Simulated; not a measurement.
# C₃H₉AlO₃: a few steps of dynamics

What does C₃H₉AlO₃ do in its first 100 fs at constant energy, with the temperature set to 300 K?

Computed with an electronic-structure code, Gaussian basis. Level: BLYP/def2-SVP.

**1. Structure used throughout**

An earlier PBE0-D4 in a triple-zeta def2 set relaxation fixed the geometry.

SMILES `CC(C)[O][Al]([OH])[OH]`, 16 atoms, charge 0, spin multiplicity 1.

Atoms are counted from 1 here; the program's logs count them from 0.

Bond lengths: C1–C2 1.517 Å, C1–H8 1.093 Å, C1–H9 1.094 Å, C1–H10 1.093 Å, C2–C3 1.515 Å, C2–O4 1.410 Å, C2–H11 1.100 Å, C3–H12 1.093 Å, C3–H13 1.091 Å, C3–H14 1.093 Å, O4–Al5 1.678 Å, Al5–O6 1.690 Å, Al5–O7 1.691 Å, O6–H15 0.956 Å, O7–H16 0.956 Å. Angles: C2–C1–H8 110.9°, C2–C1–H9 110.1°, C2–C1–H10 110.8°, H8–C1–H9 108.2°, H8–C1–H10 108.1°, H9–C1–H10 108.7°, C1–C2–C3 112.1°, C1–C2–O4 110.9°, C1–C2–H11 108.4°, C3–C2–O4 108.4°, C3–C2–H11 108.5°, O4–C2–H11 108.6°, C2–C3–H12 110.9°, C2–C3–H13 110.5°, C2–C3–H14 110.1°, H12–C3–H13 108.5°, H12–C3–H14 108.5°, H13–C3–H14 108.3° and more.

**2. The run**

The input, in.yaml:

```yaml
crystal:
  periodic: [false, false, false]
  atoms:
    - {symbol: C, position_ang: [0.220458, -1.393790, 0.847275]}
    - {symbol: C, position_ang: [-0.227780, -0.769387, -0.460593]}
    - {symbol: C, position_ang: [0.485833, -1.371485, -1.653487]}
    - {symbol: O, position_ang: [0.004638, 0.621573, -0.458582]}
    - {symbol: Al, position_ang: [-0.353565, 1.905904, 0.560276]}
    - {symbol: O, position_ang: [0.206416, 3.459759, 0.201728]}
    - {symbol: O, position_ang: [-1.287100, 1.663046, 1.949091]}
    - {symbol: H, position_ang: [0.027290, -2.469384, 0.852747]}
    - {symbol: H, position_ang: [1.294384, -1.239220, 0.988118]}
    - {symbol: H, position_ang: [-0.311774, -0.948403, 1.691581]}
    - {symbol: H, position_ang: [-1.307185, -0.944441, -0.575800]}
    - {symbol: H, position_ang: [0.290985, -2.444344, -1.723399]}
    - {symbol: H, position_ang: [0.151036, -0.896903, -2.577623]}
    - {symbol: H, position_ang: [1.564636, -1.219847, -1.561722]}
    - {symbol: H, position_ang: [0.734907, 3.643741, -0.572804]}
    - {symbol: H, position_ang: [-1.516279, 2.380480, 2.537495]}
basis:
  gaussian: {orbitals: def2-SVP}
hamiltonian: {xc: {name: BLYP}}
md: {timestep: 2 fs, n_steps: 50, ensemble: nve, temperature: 300, initial_velocities: maxwell_boltzmann, seed: 726}
```

Command:

```console
$ dft run in.yaml --threads 4 --pin off --events-out ev --progress --plain --max-ram 11315MiB
```

Log:

```text
Functional definition: BLYP
  name "BLYP"
  cite "Becke, Phys. Rev. A 38, 3098 (1988) doi:10.1103/PhysRevA.38.3098"
  cite "Lee, Yang & Parr, Phys. Rev. B 37, 785 (1988) doi:10.1103/PhysRevB.37.785"
  parameter beta = 0.0042
  parameter a = 0.04918
  parameter b = 0.132
  parameter c = 0.2533
  parameter d = 0.349
  exchange = b88_x(beta = beta)
  correlation = lyp_c(a = a, b = b, c = c, d = d)
1618 factors; their error is unknown
mean field evaluation 1: about -15961.1836 eV, gradient 1.2e2 eV
mean field evaluation 2: about -15883.1430 eV, gradient 2.2e2 eV
mean field evaluation 4: about -15987.3480 eV, gradient 1.6e1 eV
mean field evaluation 8: about -15987.8967 eV, gradient 3.4e-1 eV
mean field evaluation 16: about -15987.8200 eV, gradient 1.3e-3 eV
mean field -15987.81996345 eV, -587.5415467233 hartree, gradient 4.1e-5 eV, S^2 0.000000; 0 other end points of the search recorded, 0 dependent functions left out
the calculation of the forces begins
reference -15987.82034098 eV, -587.5415605972 hartree; 32, 32 occupied and 115, 115 virtual orbitals, 1618 factors
md step     0: t =     0.00 fs  T =   300.0 K  F+E_penalty+E_count = -15987.81996345 eV  E_kin = 0.542892 eV  conserved = -15987.27707146 eV  (31 SCF iters)
these checks for a lower state are left out or cut short: starts, cluster_reference, orbital_swaps, neighbouring_geometries, increment
1618 factors; their error is unknown
mean field -15987.60320366 eV, -587.5335809479 hartree, gradient 1.9e-5 eV, S^2 0.000000; 0 other end points of the search recorded, 0 dependent functions left out
the calculation of the forces begins
reference -15987.60358334 eV, -587.5335949007 hartree; 32, 32 occupied and 115, 115 virtual orbitals, 1618 factors
md step     1: t =     2.00 fs  T =   215.1 K  F+E_penalty+E_count = -15987.60320366 eV  E_kin = 0.389164 eV  conserved = -15987.21403971 eV  (31 SCF iters)
these checks for a lower state are left out or cut short: starts, cluster_reference, orbital_swaps, neighbouring_geometries, increment
1618 factors; their error is unknown
mean field evaluation 32: about -15987.5939 eV, gradient 1.2e-4 eV
mean field -15987.59392736 eV, -587.5332400500 hartree, gradient 1.2e-5 eV, S^2 0.000000; 0 other end points of the search recorded, 0 dependent functions left out
the calculation of the forces begins
reference -15987.59431004 eV, -587.5332541133 hartree; 32, 32 occupied and 115, 115 virtual orbitals, 1618 factors
md step     2: t =     4.00 fs  T =   192.3 K  F+E_penalty+E_count = -15987.59392736 eV  E_kin = 0.348009 eV  conserved = -15987.24591804 eV  (31 SCF iters)
[... from here on, the SCF cycles and remarks between the steps are left out ...]
md step     3: t =     6.00 fs  T =   163.0 K  F+E_penalty+E_count = -15987.53142631 eV  E_kin = 0.294955 eV  conserved = -15987.23647176 eV  (31 SCF iters)
md step     4: t =     8.00 fs  T =   152.7 K  F+E_penalty+E_count = -15987.49354530 eV  E_kin = 0.276364 eV  conserved = -15987.21718117 eV  (32 SCF iters)
md step     5: t =    10.00 fs  T =   246.5 K  F+E_penalty+E_count = -15987.71569703 eV  E_kin = 0.446053 eV  conserved = -15987.26964356 eV  (31 SCF iters)
md step     6: t =    12.00 fs  T =   234.1 K  F+E_penalty+E_count = -15987.64908121 eV  E_kin = 0.423646 eV  conserved = -15987.22543514 eV  (31 SCF iters)
md step     7: t =    14.00 fs  T =   233.6 K  F+E_penalty+E_count = -15987.67231327 eV  E_kin = 0.422652 eV  conserved = -15987.24966132 eV  (31 SCF iters)
md step     8: t =    16.00 fs  T =   216.8 K  F+E_penalty+E_count = -15987.64046699 eV  E_kin = 0.392317 eV  conserved = -15987.24815010 eV  (31 SCF iters)
md step     9: t =    18.00 fs  T =   153.5 K  F+E_penalty+E_count = -15987.49987019 eV  E_kin = 0.277843 eV  conserved = -15987.22202698 eV  (31 SCF iters)
md step    10: t =    20.00 fs  T =   203.0 K  F+E_penalty+E_count = -15987.62216333 eV  E_kin = 0.367396 eV  conserved = -15987.25476707 eV  (32 SCF iters)
md step    11: t =    22.00 fs  T =   193.3 K  F+E_penalty+E_count = -15987.59230620 eV  E_kin = 0.349716 eV  conserved = -15987.24259019 eV  (32 SCF iters)
md step    12: t =    24.00 fs  T =   173.0 K  F+E_penalty+E_count = -15987.55181570 eV  E_kin = 0.312990 eV  conserved = -15987.23882580 eV  (31 SCF iters)
md step    13: t =    26.00 fs  T =   184.8 K  F+E_penalty+E_count = -15987.59219801 eV  E_kin = 0.334434 eV  conserved = -15987.25776430 eV  (31 SCF iters)
md step    14: t =    28.00 fs  T =   104.3 K  F+E_penalty+E_count = -15987.41379753 eV  E_kin = 0.188701 eV  conserved = -15987.22509661 eV  (31 SCF iters)
md step    15: t =    30.00 fs  T =   133.1 K  F+E_penalty+E_count = -15987.47704398 eV  E_kin = 0.240898 eV  conserved = -15987.23614604 eV  (33 SCF iters)
md step    16: t =    32.00 fs  T =   177.4 K  F+E_penalty+E_count = -15987.58312292 eV  E_kin = 0.320942 eV  conserved = -15987.26218124 eV  (33 SCF iters)
md step    17: t =    34.00 fs  T =   167.5 K  F+E_penalty+E_count = -15987.52031193 eV  E_kin = 0.303205 eV  conserved = -15987.21710700 eV  (31 SCF iters)
md step    18: t =    36.00 fs  T =   237.9 K  F+E_penalty+E_count = -15987.69526004 eV  E_kin = 0.430565 eV  conserved = -15987.26469466 eV  (32 SCF iters)
md step    19: t =    38.00 fs  T =   180.8 K  F+E_penalty+E_count = -15987.56427331 eV  E_kin = 0.327243 eV  conserved = -15987.23703067 eV  (31 SCF iters)
md step    20: t =    40.00 fs  T =   160.0 K  F+E_penalty+E_count = -15987.50832572 eV  E_kin = 0.289479 eV  conserved = -15987.21884693 eV  (33 SCF iters)
md step    21: t =    42.00 fs  T =   209.2 K  F+E_penalty+E_count = -15987.65383743 eV  E_kin = 0.378570 eV  conserved = -15987.27526756 eV  (32 SCF iters)
md step    22: t =    44.00 fs  T =   156.8 K  F+E_penalty+E_count = -15987.47967025 eV  E_kin = 0.283836 eV  conserved = -15987.19583467 eV  (31 SCF iters)
md step    23: t =    46.00 fs  T =   248.3 K  F+E_penalty+E_count = -15987.71889733 eV  E_kin = 0.449419 eV  conserved = -15987.26947881 eV  (32 SCF iters)
md step    24: t =    48.00 fs  T =   233.1 K  F+E_penalty+E_count = -15987.66392419 eV  E_kin = 0.421881 eV  conserved = -15987.24204323 eV  (32 SCF iters)
md step    25: t =    50.00 fs  T =   188.4 K  F+E_penalty+E_count = -15987.55676877 eV  E_kin = 0.340943 eV  conserved = -15987.21582536 eV  (32 SCF iters)
md step    26: t =    52.00 fs  T =   240.5 K  F+E_penalty+E_count = -15987.70270930 eV  E_kin = 0.435144 eV  conserved = -15987.26756557 eV  (32 SCF iters)
md step    27: t =    54.00 fs  T =   181.7 K  F+E_penalty+E_count = -15987.54465998 eV  E_kin = 0.328803 eV  conserved = -15987.21585674 eV  (32 SCF iters)
md step    28: t =    56.00 fs  T =   222.4 K  F+E_penalty+E_count = -15987.65278742 eV  E_kin = 0.402430 eV  conserved = -15987.25035764 eV  (31 SCF iters)
md step    29: t =    58.00 fs  T =   250.6 K  F+E_penalty+E_count = -15987.71406593 eV  E_kin = 0.453413 eV  conserved = -15987.26065297 eV  (30 SCF iters)
md step    30: t =    60.00 fs  T =   163.3 K  F+E_penalty+E_count = -15987.50711486 eV  E_kin = 0.295431 eV  conserved = -15987.21168433 eV  (31 SCF iters)
md step    31: t =    62.00 fs  T =   199.5 K  F+E_penalty+E_count = -15987.62334988 eV  E_kin = 0.360964 eV  conserved = -15987.26238617 eV  (31 SCF iters)
md step    32: t =    64.00 fs  T =   143.7 K  F+E_penalty+E_count = -15987.49714343 eV  E_kin = 0.260067 eV  conserved = -15987.23707631 eV  (31 SCF iters)
md step    33: t =    66.00 fs  T =   140.5 K  F+E_penalty+E_count = -15987.47978874 eV  E_kin = 0.254291 eV  conserved = -15987.22549780 eV  (31 SCF iters)
md step    34: t =    68.00 fs  T =   233.6 K  F+E_penalty+E_count = -15987.68656089 eV  E_kin = 0.422710 eV  conserved = -15987.26385087 eV  (31 SCF iters)
md step    35: t =    70.00 fs  T =   196.7 K  F+E_penalty+E_count = -15987.57847303 eV  E_kin = 0.356005 eV  conserved = -15987.22246791 eV  (32 SCF iters)
md step    36: t =    72.00 fs  T =   244.1 K  F+E_penalty+E_count = -15987.68514124 eV  E_kin = 0.441777 eV  conserved = -15987.24336412 eV  (31 SCF iters)
md step    37: t =    74.00 fs  T =   242.0 K  F+E_penalty+E_count = -15987.70772251 eV  E_kin = 0.437933 eV  conserved = -15987.26978990 eV  (31 SCF iters)
md step    38: t =    76.00 fs  T =   139.4 K  F+E_penalty+E_count = -15987.44634855 eV  E_kin = 0.252211 eV  conserved = -15987.19413800 eV  (31 SCF iters)
md step    39: t =    78.00 fs  T =   195.5 K  F+E_penalty+E_count = -15987.62549292 eV  E_kin = 0.353772 eV  conserved = -15987.27172132 eV  (31 SCF iters)
md step    40: t =    80.00 fs  T =   137.8 K  F+E_penalty+E_count = -15987.47231970 eV  E_kin = 0.249396 eV  conserved = -15987.22292332 eV  (32 SCF iters)
md step    41: t =    82.00 fs  T =   144.4 K  F+E_penalty+E_count = -15987.48784369 eV  E_kin = 0.261282 eV  conserved = -15987.22656122 eV  (32 SCF iters)
md step    42: t =    84.00 fs  T =   200.0 K  F+E_penalty+E_count = -15987.62996987 eV  E_kin = 0.361936 eV  conserved = -15987.26803361 eV  (32 SCF iters)
md step    43: t =    86.00 fs  T =   126.0 K  F+E_penalty+E_count = -15987.43168722 eV  E_kin = 0.227933 eV  conserved = -15987.20375377 eV  (31 SCF iters)
md step    44: t =    88.00 fs  T =   180.0 K  F+E_penalty+E_count = -15987.58861224 eV  E_kin = 0.325768 eV  conserved = -15987.26284388 eV  (32 SCF iters)
md step    45: t =    90.00 fs  T =   172.7 K  F+E_penalty+E_count = -15987.55250663 eV  E_kin = 0.312456 eV  conserved = -15987.24005079 eV  (31 SCF iters)
md step    46: t =    92.00 fs  T =   149.4 K  F+E_penalty+E_count = -15987.48784193 eV  E_kin = 0.270332 eV  conserved = -15987.21750974 eV  (32 SCF iters)
md step    47: t =    94.00 fs  T =   223.0 K  F+E_penalty+E_count = -15987.67256296 eV  E_kin = 0.403594 eV  conserved = -15987.26896876 eV  (33 SCF iters)
md step    48: t =    96.00 fs  T =   158.3 K  F+E_penalty+E_count = -15987.50820524 eV  E_kin = 0.286503 eV  conserved = -15987.22170179 eV  (32 SCF iters)
md step    49: t =    98.00 fs  T =   173.7 K  F+E_penalty+E_count = -15987.56150633 eV  E_kin = 0.314417 eV  conserved = -15987.24708954 eV  (31 SCF iters)
these checks for a lower state are left out or cut short: starts, cluster_reference, orbital_swaps, neighbouring_geometries, increment
1618 factors; their error is unknown
mean field -15987.58964674 eV, -587.5330827403 hartree, gradient 8.2e-6 eV, S^2 0.000000; 0 other end points of the search recorded, 0 dependent functions left out
the calculation of the forces begins
reference -15987.59003845 eV, -587.5330971352 hartree; 32, 32 occupied and 115, 115 virtual orbitals, 1618 factors
1618 factors; their error is unknown
mean field evaluation 416: about -15987.6652 eV, gradient 2.8e-1 eV
mean field -15987.58964674 eV, -587.5330827403 hartree, gradient 1.8e-5 eV, S^2 0.000000; 1 other end points of the search recorded, 0 dependent functions left out
the calculation of the forces begins
reference -15987.59003845 eV, -587.5330971352 hartree; 32, 32 occupied and 115, 115 virtual orbitals, 1618 factors
md step    50: t =   100.00 fs  T =   187.5 K  F+E_penalty+E_count = -15987.58964674 eV  E_kin = 0.339369 eV  conserved = -15987.25027737 eV  (32 SCF iters)
Total energy: -15987.59003845 eV, -587.5330971352 hartree
Atom 0 at     0.697848    -1.537479     0.785940 Å, force    -0.399882     1.062049     0.487564 eV/Å
Atom 1 at    -0.150078    -0.898149    -0.375073 Å, force     0.198811    -0.167508    -0.262262 eV/Å
Atom 2 at     0.345045    -1.264827    -1.793580 Å, force     1.044166    -1.721172     0.822164 eV/Å
Atom 3 at    -0.225979     0.517537    -0.342542 Å, force     0.343626    -0.039676     0.160724 eV/Å
Atom 4 at    -0.436089     1.940098     0.539238 Å, force    -1.290302    -0.355983     1.647888 eV/Å
Atom 5 at     0.493453     3.345961     0.314069 Å, force     1.286775     0.179739    -1.080804 eV/Å
Atom 6 at    -1.618705     1.974338     1.868715 Å, force     0.721660     0.635758    -0.603291 eV/Å
Atom 7 at     0.706173    -2.624822     0.707871 Å, force    -0.278757    -0.639731    -0.053044 eV/Å
Atom 8 at     1.772864    -1.259843     0.812149 Å, force    -0.041368     0.363348    -0.281992 eV/Å
Atom 9 at     0.265946    -1.252469     1.802788 Å, force     0.237747    -0.242423    -0.835337 eV/Å
Atom 10 at    -1.170748    -1.294939    -0.257720 Å, force    -0.417674    -0.175250     0.095699 eV/Å
Atom 11 at     0.281507    -2.386491    -1.993220 Å, force     0.410664     0.661562     0.482993 eV/Å
Atom 12 at    -0.274512    -0.890524    -2.592526 Å, force    -0.483771     0.997467    -0.511556 eV/Å
Atom 13 at     1.415059    -0.920337    -1.861909 Å, force    -0.532814    -0.192906    -0.401523 eV/Å
Atom 14 at     1.247919     3.241224    -0.335765 Å, force    -0.851474     0.306496     0.749237 eV/Å
Atom 15 at    -1.676209     2.826773     2.372032 Å, force     0.052594    -0.671771    -0.416458 eV/Å
Dipole moment:     0.237255    -0.063550    -0.149741 e Å
```

It took 99 s on 4 threads of Arm Neoverse V1, shared host.

**3. Frames and traces**

One row in 4; energies are counted from the first frame:

| time (fs) | T (K) | potential (meV) | conserved (meV) | C3–H12 (Å) |
| --- | --- | --- | --- | --- |
| 0.0 | 300 | 0.0 | 0.00 | 1.093 |
| 8.0 | 153 | 326.4 | 59.89 | 1.168 |
| 16.0 | 217 | 179.5 | 28.92 | 1.145 |
| 24.0 | 173 | 268.1 | 38.24 | 1.066 |
| 32.0 | 177 | 236.8 | 14.89 | 1.081 |
| 40.0 | 160 | 311.6 | 58.22 | 1.164 |
| 48.0 | 233 | 156.0 | 35.03 | 1.170 |
| 56.0 | 222 | 167.2 | 26.71 | 1.074 |
| 64.0 | 144 | 322.8 | 40.00 | 1.059 |
| 72.0 | 244 | 134.8 | 33.71 | 1.169 |
| 80.0 | 138 | 347.6 | 54.15 | 1.176 |
| 88.0 | 180 | 231.4 | 14.23 | 1.078 |
| 96.0 | 158 | 311.8 | 55.37 | 1.054 |

Positions (Å) and forces (eV/Å) at 100.0 fs:

```xyz
16

C     0.698   -1.537    0.786   -0.400    1.062    0.488
C    -0.150   -0.898   -0.375    0.199   -0.168   -0.262
C     0.345   -1.265   -1.794    1.044   -1.721    0.822
O    -0.226    0.518   -0.343    0.344   -0.040    0.161
Al   -0.436    1.940    0.539   -1.290   -0.356    1.648
O     0.493    3.346    0.314    1.287    0.180   -1.081
O    -1.619    1.974    1.869    0.722    0.636   -0.603
H     0.706   -2.625    0.708   -0.279   -0.640   -0.053
H     1.773   -1.260    0.812   -0.041    0.363   -0.282
H     0.266   -1.252    1.803    0.238   -0.242   -0.835
H    -1.171   -1.295   -0.258   -0.418   -0.175    0.096
H     0.282   -2.386   -1.993    0.411    0.662    0.483
H    -0.275   -0.891   -2.593   -0.484    0.997   -0.512
H     1.415   -0.920   -1.862   -0.533   -0.193   -0.402
H     1.248    3.241   -0.336   -0.851    0.306    0.749
H    -1.676    2.827    2.372    0.053   -0.672   -0.416
```

**4. What came out**

| quantity | value |
| --- | --- |
| length | 50 steps of 2.0 fs |
| temperature, first and last frame | 300, 188 K |
| temperature, second half | mean 186 K, from 126 to 251 K |
| swing of the potential | 406 meV |
| largest change of the conserved energy | 82.93 meV |
| range of C3–H12 | 1.040 to 1.191 Å |

What this shows: The conserved energy moves by 82.93 meV, 20.4 % of the potential's swing: the step is long for the fastest motion. C3–H12 swings most, by 0.15 Å; no bond breaks. A run of 100 fs gives no averages.
